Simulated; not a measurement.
# SiBr− (triplet): wave-function methods side by side, aug-cc-pVDZ, part 2 of 2

Gaussian basis; aug-cc-pVDZ, core rule «outside noble gas», up to 19 orbitals frozen. Earlier steps stand in the parts before.

## 10. CASSCF and NEVPT4(SD), 12 electrons in 8 orbitals

Input file in.yaml:

```yaml
crystal:
  periodic: [false, false, false]
  atoms:
    - {symbol: Si, position_ang: [0.000000, 0.000000, 0.000000]}
    - {symbol: Br, position_ang: [0.000000, 0.000000, 2.426100]}
basis:
  gaussian: {orbitals: aug-cc-pVDZ}
total_charge: -1
magnetization: {spin_polarized: false, initial_magnetization: 2}
correlation: {method: fic_nevpt4_sd, electrons: outside_noble_gas, active_space: {window: {electrons: 12, orbitals: 8}, shells: [{species: Br, l: s, shell: 4}, {species: Br, l: p, shell: 4}, {species: Si, l: s, shell: 3}, {species: Si, l: p, shell: 3}]}}
```

Command:

```bash
$ dft run in.yaml --threads 1 --pin off --events-out ev --progress --plain --max-ram 2393MiB
```

Log:

```text
Functional definition: HF
  name "HF"
  cite "Fock, Z. Phys. 61, 126 (1930) doi:10.1007/BF01340294"
  parent pbe
  exchange = exact_x
  correlation = 0
1114 factors; integrals over basis functions are off by at most 2.1e-7 eV
mean field evaluation 1: about -77859.4939 eV, gradient 1.4e1 eV
mean field evaluation 2: about -77859.4947 eV, gradient 1.4e1 eV
mean field evaluation 4: about -77861.2676 eV, gradient 1.9e0 eV
mean field evaluation 8: about -77861.3073 eV, gradient 9.6e-4 eV
mean field -77861.30733001 eV, -2861.3502680880 hartree, gradient 1.1e-6 eV, S^2 2.000000; 0 other end points of the search recorded, 0 dependent functions left out
reference -77861.30733001 eV, -2861.3502680880 hartree; 26, 24 occupied and 37, 39 virtual orbitals, 1114 factors
state -77861.70151382 eV, -2861.3647540759 hartree
state -77861.70151382 eV, -2861.3647540759 hartree; corrected -77867.38723134 eV, -2861.5737003409 hartree
Total energy: -77867.38723134 eV, -2861.5737003409 hartree
Checks for a lower state left out: starts, orbital_swaps
```

It took 4.8 s on 1 thread of Arm Neoverse V1, shared host; peak memory 0.25 GiB.

From the report: 192 determinants; active occupations 2.00, 2.00, 2.00, 2.00, 1.97, 1.00, 1.00, 0.04.

## 11. CASSCF and NEVPT2, 12 electrons in 8 orbitals

Input file in.yaml:

```yaml
crystal:
  periodic: [false, false, false]
  atoms:
    - {symbol: Si, position_ang: [0.000000, 0.000000, 0.000000]}
    - {symbol: Br, position_ang: [0.000000, 0.000000, 2.426100]}
basis:
  gaussian: {orbitals: aug-cc-pVDZ}
total_charge: -1
magnetization: {spin_polarized: false, initial_magnetization: 2}
correlation: {method: sc_nevpt2, electrons: outside_noble_gas, active_space: {window: {electrons: 12, orbitals: 8}, shells: [{species: Br, l: s, shell: 4}, {species: Br, l: p, shell: 4}, {species: Si, l: s, shell: 3}, {species: Si, l: p, shell: 3}]}}
```

Same command.

Log:

```text
Functional definition: HF
  name "HF"
  cite "Fock, Z. Phys. 61, 126 (1930) doi:10.1007/BF01340294"
  parent pbe
  exchange = exact_x
  correlation = 0
1114 factors; integrals over basis functions are off by at most 2.1e-7 eV
mean field evaluation 1: about -77859.4939 eV, gradient 1.4e1 eV
mean field evaluation 2: about -77859.4947 eV, gradient 1.4e1 eV
mean field evaluation 4: about -77861.2676 eV, gradient 1.9e0 eV
mean field evaluation 8: about -77861.3073 eV, gradient 9.6e-4 eV
mean field -77861.30733001 eV, -2861.3502680880 hartree, gradient 1.1e-6 eV, S^2 2.000000; 0 other end points of the search recorded, 0 dependent functions left out
reference -77861.30733001 eV, -2861.3502680880 hartree; 26, 24 occupied and 37, 39 virtual orbitals, 1114 factors
state -77861.70151382 eV, -2861.3647540759 hartree
state -77861.70151382 eV, -2861.3647540759 hartree; corrected -77866.06672614 eV, -2861.5251726701 hartree
Total energy: -77866.06672614 eV, -2861.5251726701 hartree
Checks for a lower state left out: starts, orbital_swaps
```

Wall time 4 s (1 thread of Arm Neoverse V1, shared host).

From the report: 192 determinants; active occupations 2.00, 2.00, 2.00, 2.00, 1.97, 1.00, 1.00, 0.04.

## 12. How many determinants matter

Natural occupations of the CASSCF valence state about the gap (report; correlated orbitals 3 to 8): 1.999, 1.997, 1.967, 1.001, 1.001, 0.037. The count of effectively unpaired electrons, Σ n²(2 − n)², is 2.01; a single determinant of this spin has 2.

## 13. The ladder

The yardstick is UCCSDT(Q), where the cluster series has nearly closed. Rows without a time come out of other runs: HF, MP2 and CCSD of CCSD(T), CCSDT of CCSDT(Q), CASSCF and MRCISD of the multireference runs.

Differences are taken before rounding.

```
            method  energy from the lowest RHF (kJ/mol)  from UCCSDT(Q) (kJ/mol)   time
               RHF                                  0.0                   +605.6       
               UHF                                -13.0                   +592.7       
              RMP2                               -517.1                    +88.5       
              UMP2                               -514.1                    +91.6       
              CISD                               -533.2                    +72.4  8.5 s
             RCCSD                               -582.8                    +22.9       
             UCCSD                               -583.0                    +22.6       
          RCCSD(T)                               -601.7                     +3.9  4.7 s
          UCCSD(T)                               -601.6                     +4.0    5 s
           BCCD(T)                               -601.7                     +3.9  5.5 s
            RCCSDT                               -604.2                     +1.4       
            UCCSDT                               -604.2                     +1.4       
         RCCSDT(Q)                               -605.5                     +0.1   62 s
         UCCSDT(Q)                               -605.6                        0   54 s
    CASSCF valence                                -38.0                   +567.6       
    NEVPT2 valence                               -459.2                   +146.4    4 s
NEVPT4(SD) valence                               -586.6                    +19.0  4.8 s
    MRCISD valence                               -538.8                    +66.9       
  MRCISD+Q valence                               -594.1                    +11.5  5.5 s
```

Among the levels timed on like hardware and quicker than the yardstick, those that no quicker one beats, quickest first: NEVPT2 valence (4 s, +146.4 kJ/mol); RCCSD(T) (4.7 s, +3.9 kJ/mol); BCCD(T) (5.5 s, +3.9 kJ/mol).

## 14. What came out

What follows sums up all 2 parts.

| quantity | value |
| --- | --- |
| UCCSDT(Q) below the RHF energy | -6.2768 eV |
| RMP2 from UCCSDT(Q) | +88.5 kJ/mol |
| UMP2 from UCCSDT(Q) | +91.6 kJ/mol |
| RCCSD from UCCSDT(Q) | +22.9 kJ/mol |
| RCCSD(T) from UCCSDT(Q) | +3.9 kJ/mol |
| UCCSD(T) from UCCSDT(Q) | +4.0 kJ/mol |
| RCCSDT(Q) from UCCSDT(Q) | +0.1 kJ/mol |
| NEVPT2 valence from UCCSDT(Q) | +146.4 kJ/mol |
| NEVPT4(SD) valence from UCCSDT(Q) | +19.0 kJ/mol |
| MRCISD+Q valence from UCCSDT(Q) | +11.5 kJ/mol |
| levels within 1 kcal/mol (43 meV) | RCCSD(T), UCCSD(T), BCCD(T), RCCSDT, UCCSDT, RCCSDT(Q) |
| T1 diagnostic | 0.019 |
| effectively unpaired electrons | 2.01 |

In words: RCCSD(T) misses by +3.9 kJ/mol, 0.6 % of the correlation energy. One determinant dominates. Of the multireference levels listed MRCISD+Q valence comes nearest in total energy (+11.5 kJ/mol), which doesn't show that its space is the better one. These misses are within one basis, not against nature; the frozen cores of restricted and unrestricted runs differ, which can shift their rows.

BCCD(T) reaches 3.9 kJ/mol from the reference in 5.5 s, where UCCSDT(Q) took 54 s; the quickest level in the cost chart, NEVPT2 valence, takes 4 s and misses by 146.4 kJ/mol.
